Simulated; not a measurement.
# Ionising cadmium step by step, Cd to Cd²³⁺

How much does each further electron of cadmium cost? Each ion is computed in its NIST ground configuration. Each value is a difference of total energies (Δ-SCF).

The numbers are computed with a radial shooting solver on a logarithmic mesh, Libxc functionals (non-relativistic Kohn-Sham, PBE, spin-polarised, spherical densities, point nucleus; open shells are filled with parallel spins first), except any that are marked as measured or tabulated.

### Step 1. Starting point

```
element             : cadmium (Z = 48)
charges             : 0 to 23
first configuration : [Kr] 4d10 5s2
last configuration  : [Ar] 3d7
```

The outer shells:

Cd
```
[Kr] core
4d [↑↓][↑↓][↑↓][↑↓][↑↓]
5s [↑↓]
```

Cd²³⁺
```
[Ar] core
3d [↑↓][↑↓][↑ ][↑ ][↑ ]
```

### Step 2. Cd, [Kr] 4d10 5s2

The run's settings:

```text
Z 48
configuration [Kr] 4d10 5s2
relativity non-relativistic
functional pbe,pbe
spin polarised
nucleus point
```

### Step 3. Cd⁺, [Kr] 4d10 5s1

The run's settings:

```text
Z 48
configuration [Kr] 4d10 5s1 5p0 6s0
relativity non-relativistic
functional pbe,pbe
spin polarised
nucleus point
```

### Step 4. Cd²⁺, [Kr] 4d10

The run's settings:

```text
Z 48
configuration [Kr] 4d10
relativity non-relativistic
functional pbe,pbe
spin polarised
nucleus point
```

### Step 5. Cd³⁺, [Kr] 4d9

The run's settings:

```text
Z 48
configuration [Kr] 4d9 5s0 5p0
relativity non-relativistic
functional pbe,pbe
spin polarised
nucleus point
```

### Step 6. Cd⁴⁺, [Kr] 4d8

The run's settings:

```text
Z 48
configuration [Kr] 4d8
relativity non-relativistic
functional pbe,pbe
spin polarised
nucleus point
```

### Step 7. Cd⁵⁺, [Kr] 4d7

The run's settings:

```text
Z 48
configuration [Kr] 4d7
relativity non-relativistic
functional pbe,pbe
spin polarised
nucleus point
```

### Step 8. Cd⁶⁺, [Kr] 4d6

The run's settings:

```text
Z 48
configuration [Kr] 4d6
relativity non-relativistic
functional pbe,pbe
spin polarised
nucleus point
```

### Step 9. Cd⁷⁺, [Kr] 4d5

The run's settings:

```text
Z 48
configuration [Kr] 4d5 5s0 5p0
relativity non-relativistic
functional pbe,pbe
spin polarised
nucleus point
```

### Step 10. Cd⁸⁺, [Kr] 4d4

The run's settings:

```text
Z 48
configuration [Kr] 4d4
relativity non-relativistic
functional pbe,pbe
spin polarised
nucleus point
```

### Step 11. Cd⁹⁺, [Kr] 4d3

The run's settings:

```text
Z 48
configuration [Kr] 4d3 5s0 5p0
relativity non-relativistic
functional pbe,pbe
spin polarised
nucleus point
```

### Step 12. Cd¹⁰⁺, [Kr] 4d2

The run's settings:

```text
Z 48
configuration [Kr] 4d2
relativity non-relativistic
functional pbe,pbe
spin polarised
nucleus point
```

### Step 13. Cd¹¹⁺, [Kr] 4d1

The run's settings:

```text
Z 48
configuration [Kr] 4d1
relativity non-relativistic
functional pbe,pbe
spin polarised
nucleus point
```

### Step 14. Cd¹²⁺, [Kr]

The run's settings:

```text
Z 48
configuration [Kr]
relativity non-relativistic
functional pbe,pbe
spin polarised
nucleus point
```

### Step 15. Cd¹³⁺, [Ar] 3d10 4s2 4p5

The run's settings:

```text
Z 48
configuration [Ar] 3d10 4s2 4p5
relativity non-relativistic
functional pbe,pbe
spin polarised
nucleus point
```

### Step 16. Cd¹⁴⁺, [Ar] 3d10 4s2 4p4

The run's settings:

```text
Z 48
configuration [Ar] 3d10 4s2 4p4 5s0 4d0
relativity non-relativistic
functional pbe,pbe
spin polarised
nucleus point
```

### Step 17. Cd¹⁵⁺, [Ar] 3d10 4s2 4p3

The run's settings:

```text
Z 48
configuration [Ar] 3d10 4s2 4p3
relativity non-relativistic
functional pbe,pbe
spin polarised
nucleus point
```

### Step 18. Cd¹⁶⁺, [Ar] 3d10 4s2 4p2

The run's settings:

```text
Z 48
configuration [Ar] 3d10 4s2 4p2
relativity non-relativistic
functional pbe,pbe
spin polarised
nucleus point
```

### Step 19. Cd¹⁷⁺, [Ar] 3d10 4s2 4p1

The run's settings:

```text
Z 48
configuration [Ar] 3d10 4s2 4p1 5s0 4d0
relativity non-relativistic
functional pbe,pbe
spin polarised
nucleus point
```

### Step 20. Cd¹⁸⁺, [Ar] 3d10 4s2

The run's settings:

```text
Z 48
configuration [Ar] 3d10 4s2
relativity non-relativistic
functional pbe,pbe
spin polarised
nucleus point
```

### Step 21. Cd¹⁹⁺, [Ar] 3d10 4s1

The run's settings:

```text
Z 48
configuration [Ar] 3d10 4s1
relativity non-relativistic
functional pbe,pbe
spin polarised
nucleus point
```

### Step 22. Cd²⁰⁺, [Ar] 3d10

The run's settings:

```text
Z 48
configuration [Ar] 3d10
relativity non-relativistic
functional pbe,pbe
spin polarised
nucleus point
```

### Step 23. Cd²¹⁺, [Ar] 3d9

The run's settings:

```text
Z 48
configuration [Ar] 3d9
relativity non-relativistic
functional pbe,pbe
spin polarised
nucleus point
```

### Step 24. Cd²²⁺, [Ar] 3d8

The run's settings:

```text
Z 48
configuration [Ar] 3d8
relativity non-relativistic
functional pbe,pbe
spin polarised
nucleus point
```

### Step 25. Cd²³⁺, [Ar] 3d7

The run's settings:

```text
Z 48
configuration [Ar] 3d7
relativity non-relativistic
functional pbe,pbe
spin polarised
nucleus point
```

Q: Predict the outcome of this session. Wanted: for each run, species; configuration; Δ-SCF; −ε(HOMO); NIST; error.

As calculated:

```csv
species,configuration,Δ-SCF (eV),−ε(HOMO) (eV),NIST (eV),error (%)
Cd,[Kr] 4d10 5s2,8.507,5.279,8.994 (exp.),-5.4
Cd⁺,[Kr] 4d10 5s1,16.492,12.765,16.908 (exp.),-2.5
Cd²⁺,[Kr] 4d10,38.298,30.855,37.47 (exp.),+2.2
Cd³⁺,[Kr] 4d9,54.029,45.963,51 (theory),+5.9
Cd⁴⁺,[Kr] 4d8,70.865,62.278,68 (theory),+4.4
Cd⁵⁺,[Kr] 4d7,88.642,79.608,87 (theory),+1.9
Cd⁶⁺,[Kr] 4d6,107.22,97.809,105 (theory),+2.1
Cd⁷⁺,[Kr] 4d5,132.44,122.25,130 (theory),+1.8
Cd⁸⁺,[Kr] 4d4,153.32,142.76,150 (theory),+2.2
Cd⁹⁺,[Kr] 4d3,174.90,164.00,173 (theory),+1.1
Cd¹⁰⁺,[Kr] 4d2,197.11,185.90,195 (theory),+1.1
Cd¹¹⁺,[Kr] 4d1,219.89,208.41,218 (theory),+0.9
Cd¹²⁺,[Kr],305.65,293.24,305 (theory),+0.2
Cd¹³⁺,[Ar] 3d10 4s2 4p5,330.55,318.09,329 (theory),+0.5
Cd¹⁴⁺,[Ar] 3d10 4s2 4p4,355.43,343.01,358 (theory),-0.7
Cd¹⁵⁺,[Ar] 3d10 4s2 4p3,388.38,375.18,385 (theory),+0.9
Cd¹⁶⁺,[Ar] 3d10 4s2 4p2,414.82,401.60,421 (theory),-1.5
Cd¹⁷⁺,[Ar] 3d10 4s2 4p1,441.14,428.02,452.6 (semi-emp.),-2.5
Cd¹⁸⁺,[Ar] 3d10 4s2,505.50,492.11,513 (theory),-1.5
Cd¹⁹⁺,[Ar] 3d10 4s1,535.96,522.34,546.2 (semi-emp.),-1.9
Cd²⁰⁺,[Ar] 3d10,968.54,936.11,963 (theory),+0.6
Cd²¹⁺,[Ar] 3d9,1034.3,1001.2,1026 (theory),+0.8
Cd²²⁺,[Ar] 3d8,1101.3,1067.6,1095 (theory),+0.6
```

What this shows: Reference values: NIST Atomic Spectra Database (exp. measured, semi-emp. semi-empirical, theory a theoretical value adopted there). The steepest step, after dividing by the final charge, comes at Cd²⁰⁺ in [Ar] 3d10, where the value goes from 535.96 to 968.54 eV. There the highest level belongs to another shell. Against the measured or semi-empirical entries the Δ-SCF values err by -2.0 % on average (signed), at worst -5.4 % (Cd). Minus the highest eigenvalue gives 62 to 97 % of the Δ-SCF value along the ladder. Relativity is left out here, which matters for elements this heavy. Open shells are spherical and high-spin; term and fine-structure splittings are not resolved.

**Sources of the measured values.**

NIST Atomic Spectra Database reports: ionisation energy of Cd 8.99382 eV; ionisation energy of Cd⁺ 16.9083 eV; ionisation energy of Cd²⁺ 37.468 ± 0.006 eV.

Run times: 24 timed runs behind this took 0.11 to 0.2 s of wall time each (median 0.16 s), on one thread (processor not recorded).
